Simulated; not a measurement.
# Ti in [Ar] 3d2 4s2: an all-electron calculation

What are the levels of neutral titanium, how large are its shells, and how does its energy divide?

Program: a radial shooting solver on a logarithmic mesh, Libxc functionals. Level of theory: non-relativistic Kohn-Sham, PBE, spin-polarised, spherical densities, point nucleus; open shells are filled with parallel spins first. These are calculated values, not measurements, unless marked.

### 1 What is computed

- element: titanium (Z = 22)
- charge: 0
- electrons: 22
- configuration: [Ar] 3d2 4s2

Outer shells as boxes (Hund's rule):

Ti
```
[Ar] core
3d [↑ ][↑ ][  ][  ][  ]
4s [↑↓]
```

### 2 Self-consistent calculation

Settings of this run:

```text
Z 22
configuration [Ar] 3d2 4s2 4p0 5s0
relativity non-relativistic
functional pbe,pbe
spin polarised
nucleus point
```

Run with:

```bash
python run_ks.py task.json out
```

This one command runs every case of the session in turn.

**Question.** What will this run give?

As calculated:

```
                        quantity                     value
                    total energy        -849.10904 hartree
exchange-correlation share of it                    4.91 %
                            −T/E                    0.9991
          highest occupied level        4s down, -4.142 eV
    most extended occupied level  4s down, <r> = 3.63 bohr
 radius at density 0.001 e/bohr³                 4.85 bohr
    maxima of the radial density                         3
         ionisation energy, NIST           6.828 (exp.) eV
```

**Reading.** The radial density shows 3 maxima for 4 occupied principal shells; where shells overlap, one shows as a shoulder or not at all. The ratio −T/E is 0.9991; for a non-relativistic Coulomb system it is 1 up to the kinetic part of correlation. Minus the highest eigenvalue, 4.142 eV, is 61 % of the tabulated ionisation energy (6.828 eV); the potential of a semilocal functional falls off too fast, so its top eigenvalue is too shallow. Open shells are spherical and high-spin; term and fine-structure splittings are not resolved.

**Sources of the measured values.**

NIST reports: ionisation energy of Ti 6.82812 eV.

Timing: the run behind this took 0.21 s of wall time on one thread of Arm Neoverse N1. The host was shared, so the time is rough.
